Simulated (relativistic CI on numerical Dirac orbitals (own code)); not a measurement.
# Fm LXVI (Fm⁶⁵⁺): levels and lines

Aim: the low levels of Fm⁶⁵⁺, their labels and the strongest lines; runs with one setting changed show what the result hangs on.

Method: Dirac-Coulomb-Breit CI, KLI orbitals optimised for each configuration, model QED (radiative potential, 1s self-energy scaled to tabulated hydrogen-like ionisation energies). Code: relativistic CI on numerical Dirac orbitals (own code) version 4.

## 1. The system

| Item | Value |
| --- | --- |
| ion | Fm⁶⁵⁺ (Fm LXVI) |
| nuclear charge | 100 |
| electrons | 35 |
| isotope | A = 257 |
| first configuration typed | [Ar] 3d10 4s2 4p5 |

Outer shells as boxes (Hund's rule):

first configuration typed
```
[Ar] core
3d [↑↓][↑↓][↑↓][↑↓][↑↓]
4s [↑↓]
4p [↑↓][↑↓][↑ ]
```

## 2. CI with the chosen configurations

Settings of the run:

```ini
atom Fm  Z=100  charge=65  electrons=35
nucleus A=257  rms_radius_fm=5.8852
hamiltonian dirac-coulomb  breit=on  qed=on  c_scale=1
orbitals kli  potential=per-configuration
slater_scale 1
correlation none
mixing on
configurations
  [Ar] 3d10 4s2 4p5
  [Ar] 3d10 4s2 4p4 4d
  [Ar] 3d10 4s 4p6
  [Ar] 3d10 4s2 4p4 4f
  [Ar] 3d10 4s 4p5 4d
  [Ar] 3d10 4s 4p5 4f
  [Ar] 3d10 4s2 4p3 4d 4f
  [Ar] 3d10 4s 4p4 4d2
  [Ar] 3d10 4p6 4d
  [Ar] 3d10 4p6 4f
  [Ar] 3d10 4s 4p4 4f2
  [Ar] 3d10 4s2 4p4 5s
  [Ar] 3d10 4p5 4d 4f
  [Ar] 3d10 4s2 4p3 4f 5s
  [Ar] 3d10 4s2 4p4 5p
  [Ar] 3d10 4s 4p4 4d 5s
  [Ar] 3d10 4p6 5s
  [Ar] 3d10 4s2 4p4 5d
  [Ar] 3d10 4s 4p5 5s
  [Ar] 3d10 4s2 4p4 5f
  [Ar] 3d10 4s2 4p4 5g
  [Ar] 3d10 4s 4p5 5p
  [Ar] 3d10 4p5 4f 5s
  [Ar] 3d10 4s 4p5 5d
  [Ar] 3d10 4s2 4p4 6s
  [Ar] 3d10 4s 4p5 5f
  [Ar] 3d10 4s2 4p4 6p
  [Ar] 3d10 4s2 4p3 4d2
  [Ar] 3d10 4s2 4p2 4d3
  [Ar] 3d10 4s2 4p2 4d2 4f
  [Ar] 3d10 4s 4p3 4d3
  [Ar] 3d10 4s 4p3 4d2 4f
  [Ar] 3d10 4s2 4p2 4d2 5s
  [Ar] 3d10 4p5 4d2
  [Ar] 3d10 4p4 4d3
  [Ar] 3d10 4p4 4d2 4f
  [Ar] 3d10 4p4 4d2 5s
  [Ar] 3d10 4p5 4d 5s
  [Ar] 3d10 4p4 4d 4f 5s
  [Ar] 3d10 4p4 4d 5s2
  [Ar] 3d10 4s2 4p3 5s2
  [Ar] 3d10 4s2 4p2 4d 5s2
  [Ar] 3d10 4s2 4p2 4f 5s2
  [Ar] 3d10 4s 4p3 4d 5s2
  [Ar] 3d10 4s 4p3 4f 5s2
end
```

On the command line:

```sh
python run_levels.py task.json out
```

The settings of every run stand in task.json; they run in order.

Results of the run (chosen fields of its result record, rounded):

```text
{
  "status": "converged",
  "levels [i, E_cm, J2, conf, term, w_term, jj, w_jj, g, tau_s, breit_cm, qed_cm]": [
    [0, 0, 3, "4s2 4p5", "2P*", 0.9944, "4p3/2^3", 0.9944, 1.323, "-", 0, 0],
    [1, 1981587.3, 3, "4s2 4p4 4d", "4D", 0.3371, "4p3/2^2 4d3/2", 0.994, 1.178, 1.032e-10, -5293, -8563],
    [2, 2025108.9, 5, "4s2 4p4 4d", "4D", 0.3422, "4p3/2^2 4d3/2", 0.9803, 1.158, 4.492e-11, -7262, -8539],
    [3, 2027840.5, 1, "4s2 4p4 4d", "4P", 0.5162, "4p3/2^2 4d3/2", 0.9877, 1.76, 1.132e-11, -5823, -8581],
    [4, 2041207.3, 7, "4s2 4p4 4d", "2F", 0.3687, "4p3/2^2 4d3/2", 0.994, 1.1, 0.007244, -8173, -8560],
    [5, 2150809.4, 3, "4s2 4p4 4d", "2D", 0.6542, "4p3/2^2 4d3/2", 0.9884, 0.8259, 8.031e-11, -5450, -8560],
    [6, 2754519.2, 7, "4s2 4p4 4d", "2F", 0.488, "4p3/2^2 4d5/2", 0.994, 1.246, 2.236e-07, -2.049e+04, -6976],
    [7, 2766432.3, 9, "4s2 4p4 4d", "4F", 0.6721, "4p3/2^2 4d5/2", 0.9954, 1.251, 2.394e-07, -2.123e+04, -6969],
    [8, 2821855.2, 1, "4s2 4p4 4d", "2P", 0.6104, "4p3/2^2 4d5/2", 0.9842, 1.128, 2.185e-12, -1.904e+04, -7097],
    [9, 2930613.1, 5, "4s2 4p4 4d", "2D", 0.559, "4p3/2^2 4d5/2", 0.9939, 1.205, 1.706e-09, -1.828e+04, -6984],
    [10, 2999765.2, 3, "4s2 4p4 4d", "2P", 0.4284, "4p3/2^2 4d5/2", 0.9831, 1.205, 5.469e-13, -1.909e+04, -7000],
    [11, 3041815.8, 5, "4s2 4p4 4d", "2D", 0.6036, "4p3/2^2 4d5/2", 0.9734, 1.191, 3.786e-13, -1.976e+04, -7039],
    [12, 3893089.7, 1, "4s2 4p5", "2P*", 0.9878, "4p1/2 4p3/2^4", 0.9878, 0.649, 8.115e-10, -3.641e+04, 345.3],
    [13, 4050489.1, 3, "4s2 4p3 4d2", "4F*", 0.279, "4p3/2 4d3/2^2", 0.9921, 0.8906, 1.682e-11, -1.221e+04, -1.688e+04],
    [14, 4096082.5, 5, "4s2 4p3 4d2", "4F*", 0.2324, "4p3/2 4d3/2^2", 0.9818, 0.9807, 1.178e-11, -1.415e+04, -1.688e+04],
    [15, 4096534.6, 1, "4s2 4p3 4d2", "4D*", 0.4748, "4p3/2 4d3/2^2", 0.9878, 0.2182, 6.753e-12, -1.276e+04, -1.691e+04],
    [16, 4106222, 7, "4s2 4p3 4d2", "2G*", 0.2558, "4p3/2 4d3/2^2", 0.9847, 1.034, 2.829e-11, -1.525e+04, -1.686e+04],
    [17, 4225761.2, 3, "4s2 4p3 4d2", "2P*", 0.2245, "4p3/2 4d3/2^2", 0.9791, 1.357, 1.42e-11, -1.167e+04, -1.687e+04],
    [18, 4813764.1, 9, "4s2 4p3 4d2", "4G*", 0.3239, "4p3/2 4d3/2 4d5/2", 0.9905, 1.17, 2.972e-11, -2.861e+04, -1.526e+04],
    [19, 4833365.2, 7, "4s2 4p3 4d2", "2F*", 0.2239, "4p3/2 4d3/2 4d5/2", 0.973, 1.194, 8.327e-12, -2.757e+04, -1.517e+04],
    [20, 4887877.1, 5, "4s2 4p3 4d2", "4D*", 0.2625, "4p3/2 4d3/2 4d5/2", 0.9841, 1.413, 1.734e-11, -2.489e+04, -1.526e+04],
    [21, 4896708.1, 5, "4s2 4p3 4d2", "2F*", 0.251, "4p3/2 4d3/2 4d5/2", 0.9176, 1.073, 1.956e-12, -2.701e+04, -1.484e+04],
    [22, 4898800.1, 3, "4s2 4p3 4d2", "4D*", 0.3303, "4p3/2 4d3/2 4d5/2", 0.9472, 1.108, 1.628e-12, -2.631e+04, -1.513e+04],
    [23, 4899490.8, 1, "4s2 4p3 4d2", "4P*", 0.4103, "4p3/2 4d3/2 4d5/2", 0.9666, 1.606, 1.576e-12, -2.588e+04, -1.523e+04],
    [24, 4908518, 11, "4s2 4p3 4d2", "2H*", 0.4046, "4p3/2 4d3/2 4d5/2", 0.9777, 1.138, 1.608e-10, -3.134e+04, -1.522e+04],
    [25, 4925245.2, 7, "4s2 4p3 4d2", "2F*", 0.2936, "4p3/2 4d3/2 4d5/2", 0.8984, 1.093, 3.097e-12, -2.844e+04, -1.474e+04],
    [26, 4963020.2, 9, "4s2 4p3 4d2", "2G*", 0.2572, "4p3/2 4d3/2 4d5/2", 0.6635, 1.068, 2.345e-12, -2.892e+04, -1.301e+04],
    [27, 4997174.8, 7, "4s2 4p3 4d2", "2G*", 0.1798, "4p3/2 4d3/2 4d5/2", 0.8645, 1.117, 7.677e-13, -2.821e+04, -1.453e+04],
    [28, 5021401.3, 5, "4s2 4p3 4d2", "2D*", 0.2268, "4p3/2 4d3/2 4d5/2", 0.9194, 1.098, 6.921e-13, -2.693e+04, -1.495e+04],
    [29, 5049573.8, 3, "4s2 4p3 4d2", "2P*", 0.2193, "4p3/2 4d3/2 4d5/2", 0.9541, 1.277, 5.131e-13, -2.617e+04, -1.518e+04],
    [30, 5068315.5, 5, "4s2 4p3 4d2", "2F*", 0.2859, "4p3/2 4d3/2 4d5/2", 0.8251, 1.009, 1.07e-12, -2.634e+04, -1.42e+04],
    [31, 5092155.1, 3, "4s2 4p3 4d2", "4F*", 0.2469, "4p3/2 4d3/2 4d5/2", 0.9278, 1.052, 7.568e-13, -2.543e+04, -1.503e+04],
    [32, 5119723.4, 1, "4s2 4p3 4d2", "2P*", 0.3749, "4p3/2 4d3/2 4d5/2", 0.7981, 0.6537, 9.442e-13, -2.513e+04, -1.415e+04],
    [33, 5171192.1, 5, "4s2 4p4 4f", "2F*", 0.4007, "4p3/2^2 4f5/2", 0.9039, 0.9941, 6.495e-13, -2.569e+04, -9119],
    [34, 5192357.8, 3, "4s2 4p4 4f", "2D*", 0.353, "4p3/2^2 4f5/2", 0.8779, 0.8972, 6.816e-13, -2.527e+04, -9146],
    [35, 5228548.2, 1, "4s2 4p4 4f", "4D*", 0.5252, "4p3/2^2 4f5/2", 0.7863, 0.2899, 6.406e-13, -2.522e+04, -9806],
    [36, 5248491.4, 7, "4s2 4p4 4f", "4F*", 0.3557, "4p3/2^2 4f5/2", 0.6964, 1.112, 4.506e-13, -2.894e+04, -9570],
    [37, 5326512.4, 9, "4s2 4p4 4f", "2G*", 0.2213, "4p3/2^2 4f5/2", 0.6488, 1.084, 2.816e-13, -2.973e+04, -1.057e+04],
    [38, 5373134.7, 5, "4s2 4p4 4f", "2F*", 0.4456, "4p3/2^2 4f5/2", 0.6568, 0.9642, 4.838e-13, -2.75e+04, -9449],
    [39, 5389705.5, 11, "4s2 4p4 4f", "4G*", 0.5931, "4p3/2^2 4f7/2", 0.8833, 1.209, 3.498e-12, -3.758e+04, -8229],
    [40, 5403204.9, 1, "4s 4p6", "2S", 0.8694, "4s", 0.8694, 1.983, 1.365e-13, -1.129e+04, -2.946e+04],
    [41, 5404083.8, 9, "4s2 4p4 4f", "2G*", 0.4896, "4p3/2^2 4f7/2", 0.9508, 1.186, 1.525e-12, -3.607e+04, -7810],
    [42, 5462069.5, 3, "4s2 4p4 4f", "2D*", 0.4795, "4p3/2^2 4f7/2", 0.9636, 1.027, 1.624e-12, -3.366e+04, -7789],
    [43, 5466571.9, 7, "4s2 4p4 4f", "2F*", 0.5622, "4p3/2^2 4f7/2", 0.7911, 1.133, 1.652e-12, -3.448e+04, -8489],
    [44, 5486706, 5, "4s2 4p4 4f", "2D*", 0.3572, "4p3/2^2 4f7/2", 0.6349, 1.092, 1.493e-12, -3.375e+04, -9237],
    "... 355 more rows left out ..."
  ],
  "lines, the strongest and those to the lowest levels [upper, lower, type, S_au, A_per_s, branching]": [
    [6, 0, "M2", 6.443e-05, 1.43e+05, 0.03198],
    [6, 2, "M1", 2.512, 3.287e+06, 0.7349],
    [12, 0, "M1", 1.199, 9.545e+08, 0.7746],
    [12, 0, "E2", 0.004181, 2.094e+08, 0.1699],
    [52, 2, "M1", 1.708, 6.569e+08, 0.02355],
    [55, 1, "E2", 0.001674, 2.234e+07, 0.02831],
    [55, 2, "M1", 0.3336, 6.673e+07, 0.08454],
    [55, 2, "E2", 0.003839, 4.849e+07, 0.06142],
    [155, 4, "E1", 0.3278, 1.989e+13, 0.8427],
    [160, 4, "E1", 0.229, 1.867e+13, 0.7351],
    [174, 5, "E1", 0.2023, 2.482e+13, 0.9344],
    [213, 6, "E1", 0.2129, 1.001e+13, 0.765],
    [215, 7, "E1", 0.3469, 1.361e+13, 0.9997],
    [218, 6, "E1", 0.2353, 1.886e+13, 0.9749],
    [222, 7, "E1", 0.3171, 1.926e+13, 0.987],
    [230, 9, "E1", 0.2488, 1.473e+13, 0.9698],
    [231, 9, "E1", 0.2222, 1.756e+13, 0.8921],
    [326, 16, "E1", 0.2389, 1.356e+13, 0.9248]
  ],
  "n_levels_all": 9441,
  "total_energy [Ha]": -31121.854015,
  "configurations [conf, odd, states, E_av_cm, breit_Ha, qed_Ha, corr_Ha]": [
    ["4s2 4p5", 1, 6, 1.35003e+06, 48.75, 36.66, "-"],
    ["4s2 4p4 4d", 0, 150, 5.19046e+06, 48.61, 36.62, "-"],
    ["4s 4p6", 0, 2, 5.55791e+06, 48.77, 36.51, "-"],
    ["4s2 4p4 4f", 1, 210, 7.9875e+06, 48.53, 36.62, "-"],
    ["4s 4p5 4d", 1, 120, 9.3399e+06, 48.64, 36.47, "-"],
    ["4s 4p5 4f", 0, 168, 1.21385e+07, 48.55, 36.47, "-"],
    ["4s2 4p3 4d 4f", 0, 2800, 1.18381e+07, 48.4, 36.58, "-"],
    ["4s 4p4 4d2", 0, 1350, 1.31615e+07, 48.5, 36.44, "-"],
    ["4p6 4d", 0, 10, 1.36251e+07, 48.66, 36.32, "-"],
    ["4p6 4f", 1, 14, 1.64253e+07, 48.58, 36.32, "-"],
    ["4s 4p4 4f2", 0, 2730, 1.87363e+07, 48.34, 36.43, "-"],
    ["4s2 4p4 5s", 0, 30, 1.50314e+07, 48.6, 36.71, "-"],
    ["4p5 4d 4f", 0, 840, 2.01591e+07, 48.44, 36.28, "-"],
    ["4s2 4p3 4f 5s", 0, 560, 2.16467e+07, 48.38, 36.67, "-"],
    "... 31 more rows left out ..."
  ],
  "radial 4s2 4p5 [Ha, bohr]": {"<r^-3>(4p)": 4671.3, "<r^1>(4p)": 0.26758, "<r^2>(4p)": 0.08156, "<r^4>(4p)": 0.0094399, "zeta(4p)": 11.867},
  "radial 4s2 4p4 4d [Ha, bohr]": {"<r^-3>(4p)": 4671.4, "<r^1>(4p)": 0.26759, "<r^2>(4p)": 0.081569, "<r^4>(4p)": 0.009442, "F2(4p,4p)": 1.6981, "zeta(4p)": 11.877, "<r^-3>(4d)": 706.4, "<r^1>(4d)": 0.26687, "<r^2>(4d)": 0.081646, "<r^4>(4d)": 0.0096885, "F2(4p,4d)": 1.6817, "G1(4p,4d)": 2.0536, "G3(4p,4d)": 1.3201, "zeta(4d)": 1.3894},
  "ionisation_energy [eV]": 4666.6
}
```

It took 13 s on 1 thread of Intel Xeon 6975P-C (Granite Rapids), shared host.

The lowest levels, by name:

```csv
level,energy (eV),LS purity (%),jj purity (%),radiative lifetime (s)
4p5 2P°3/2,0.00,99,99,-
4p4 4d [4p3/2^2 4d3/2] J=3/2,245.69,34,99,1e-10
4p4 4d [4p3/2^2 4d3/2] J=5/2,251.08,34,98,4.5e-11
4p4 4d [4p3/2^2 4d3/2] J=1/2,251.42,52,99,1.1e-11
4p4 4d [4p3/2^2 4d3/2] J=7/2,253.08,37,99,0.0072
4p4 4d [4p3/2^2 4d3/2] J=3/2 (ii),266.67,65,99,8e-11
4p4 4d [4p3/2^2 4d5/2] J=7/2,341.52,49,99,2.2e-07
4p4 4d [4p3/2^2 4d5/2] J=9/2,342.99,67,100,2.4e-07
4p4 4d [4p3/2^2 4d5/2] J=1/2,349.87,61,98,2.2e-12
4p4 4d [4p3/2^2 4d5/2] J=5/2,363.35,56,99,1.7e-09
4p4 4d [4p3/2^2 4d5/2] J=3/2,371.92,43,98,5.5e-13
4p4 4d [4p3/2^2 4d5/2] J=5/2 (ii),377.14,60,97,3.8e-13
4p5 2P°1/2,482.68,99,99,8.1e-10
4p3 4d2 [4p3/2 4d3/2^2] J=3/2°,502.20,28,99,1.7e-11
```

Where the configurations lie:

```csv
configuration,levels among the lowest 60,parity,lowest (eV),highest (eV)
4p5,2,odd,0.00,482.68
4p4 4d,16,even,245.69,759.71
4p3 4d2,29,odd,502.20,747.98
4p4 4f,12,odd,641.15,687.72
4s 4p6,1,even,669.91,669.91
```

Strongest E1 lines among the lowest 400 of 9441 levels, by gA:

```csv
upper,lower,wavelength (nm),A (1/s)
4p3 4d2 [4p1/2 4p3/2^2 4d3/2 4d5/2] J=11/2° (iii),4p4 4d [4p3/2^2 4d5/2] J=9/2,1.627,1.36e+13
4p3 4d2 [4p1/2 4p3/2^2 4d3/2^2] J=7/2° (ii),4p4 4d [4p3/2^2 4d3/2] J=7/2,1.610,1.99e+13
4p3 4d2 [4p1/2 4p3/2^2 4d3/2 4d5/2] J=7/2° (vii),4p4 4d [4p3/2^2 4d5/2] J=9/2,1.610,1.93e+13
4p3 4d2 [4p1/2 4p3/2^2 4d3/2 4d5/2] J=7/2° (ix),4p4 4d [4p3/2^2 4d5/2] J=5/2,1.623,1.47e+13
4p3 4d2 [4p1/2 4p3/2^2 4d3/2 4d5/2] J=5/2° (vi),4p4 4d [4p3/2^2 4d5/2] J=7/2,1.615,1.89e+13
4p3 4d2 [4p1/2 4p3/2^2 4d3/2^2] J=5/2° (iv),4p4 4d [4p3/2^2 4d3/2] J=7/2,1.606,1.87e+13
4p2 4d3 [4p1/2 4p3/2 4d3/2^3] J=7/2,4p3 4d2 [4p3/2 4d3/2^2] J=7/2°,1.646,1.36e+13
4p3 4d2 [4p1/2 4p3/2^2 4d3/2 4d5/2] J=5/2° (ix),4p4 4d [4p3/2^2 4d5/2] J=5/2,1.623,1.76e+13
4p3 4d2 [4p1/2 4p3/2^2 4d3/2 4d5/2] J=9/2° (v),4p4 4d [4p3/2^2 4d5/2] J=7/2,1.627,1e+13
4p3 4d2 [4p1/2 4p3/2^2 4d3/2^2] J=3/2° (iv),4p4 4d [4p3/2^2 4d3/2] J=3/2 (ii),1.604,2.48e+13
```

## 3. Slater integrals scaled by 0.9

Settings: those of step 2 with these lines changed.

```diff
@@ -4,3 +4,3 @@
 orbitals kli  potential=per-configuration
-slater_scale 1
+slater_scale 0.9
 correlation none
```

Result record:

```text
{
  "status": "converged",
  "levels [i, E_cm, J2, conf, term, w_term, w_jj]": [
    [0, 0, 3, "4s2 4p5", "2P*", 0.9954, 0.9954],
    [1, 1992609.2, 3, "4s2 4p4 4d", "4D", 0.336, 0.9951],
    [2, 2032620.2, 5, "4s2 4p4 4d", "4D", 0.3372, 0.9833],
    [3, 2035044.6, 1, "4s2 4p4 4d", "4P", 0.5193, 0.9898],
    [4, 2046026.8, 7, "4s2 4p4 4d", "2F", 0.3709, 0.9951],
    [5, 2145728.5, 3, "4s2 4p4 4d", "2D", 0.6564, 0.9904],
    [6, 2763388.6, 7, "4s2 4p4 4d", "2F", 0.4892, 0.9951],
    [7, 2773853.9, 9, "4s2 4p4 4d", "4F", 0.6719, 0.9962],
    [8, 2825431.7, 1, "4s2 4p4 4d", "2P", 0.6159, 0.9868],
    [9, 2922521.1, 5, "4s2 4p4 4d", "2D", 0.5607, 0.995],
    [10, 2985815.3, 3, "4s2 4p4 4d", "2P", 0.4329, 0.986],
    [11, 3023704.7, 5, "4s2 4p4 4d", "2D", 0.6106, 0.9776],
    "... 388 more rows left out ..."
  ],
  "n_levels_all": 9441,
  "total_energy [Ha]": -31121.817184,
  "configurations [conf, odd, states, E_av_cm, breit_Ha, qed_Ha, corr_Ha]": [
    ["4s2 4p5", 1, 6, 1.34195e+06, 48.75, 36.66, "-"],
    ["4s2 4p4 4d", 0, 150, 5.18238e+06, 48.61, 36.62, "-"],
    ["4s 4p6", 0, 2, 5.54982e+06, 48.77, 36.51, "-"],
    ["4s2 4p4 4f", 1, 210, 7.97941e+06, 48.53, 36.62, "-"],
    ["4s 4p5 4d", 1, 120, 9.33181e+06, 48.64, 36.47, "-"],
    ["4s 4p5 4f", 0, 168, 1.21305e+07, 48.55, 36.47, "-"],
    ["4s2 4p3 4d 4f", 0, 2800, 1.18301e+07, 48.4, 36.58, "-"],
    ["4s 4p4 4d2", 0, 1350, 1.31535e+07, 48.5, 36.44, "-"],
    ["4p6 4d", 0, 10, 1.3617e+07, 48.66, 36.32, "-"],
    ["4p6 4f", 1, 14, 1.64172e+07, 48.58, 36.32, "-"],
    ["4s 4p4 4f2", 0, 2730, 1.87282e+07, 48.34, 36.43, "-"],
    ["4s2 4p4 5s", 0, 30, 1.50233e+07, 48.6, 36.71, "-"],
    ["4p5 4d 4f", 0, 840, 2.0151e+07, 48.44, 36.28, "-"],
    ["4s2 4p3 4f 5s", 0, 560, 2.16386e+07, 48.38, 36.67, "-"],
    "... 31 more rows left out ..."
  ],
  "ionisation_energy [eV]": 4666.79
}
```

Wall time 13 s (1 thread of Intel Xeon 6975P-C (Granite Rapids), shared host).

Shifts of the excitation energies against the main run, counted from its lowest level (eV):

```csv
level,main run,shift
4p4 4d [4p3/2^2 4d3/2] J=3/2,245.69,+1.37
4p4 4d [4p3/2^2 4d3/2] J=5/2,251.08,+0.93
4p4 4d [4p3/2^2 4d3/2] J=1/2,251.42,+0.89
4p4 4d [4p3/2^2 4d3/2] J=7/2,253.08,+0.60
4p4 4d [4p3/2^2 4d3/2] J=3/2 (ii),266.67,-0.63
4p4 4d [4p3/2^2 4d5/2] J=7/2,341.52,+1.10
4p4 4d [4p3/2^2 4d5/2] J=9/2,342.99,+0.92
4p4 4d [4p3/2^2 4d5/2] J=1/2,349.87,+0.44
4p4 4d [4p3/2^2 4d5/2] J=5/2,363.35,-1.00
4p4 4d [4p3/2^2 4d5/2] J=3/2,371.92,-1.73
4p4 4d [4p3/2^2 4d5/2] J=5/2 (ii),377.14,-2.25
4p5 2P°1/2,482.68,+0.38
```

(Part 1 of 2 ends here.)
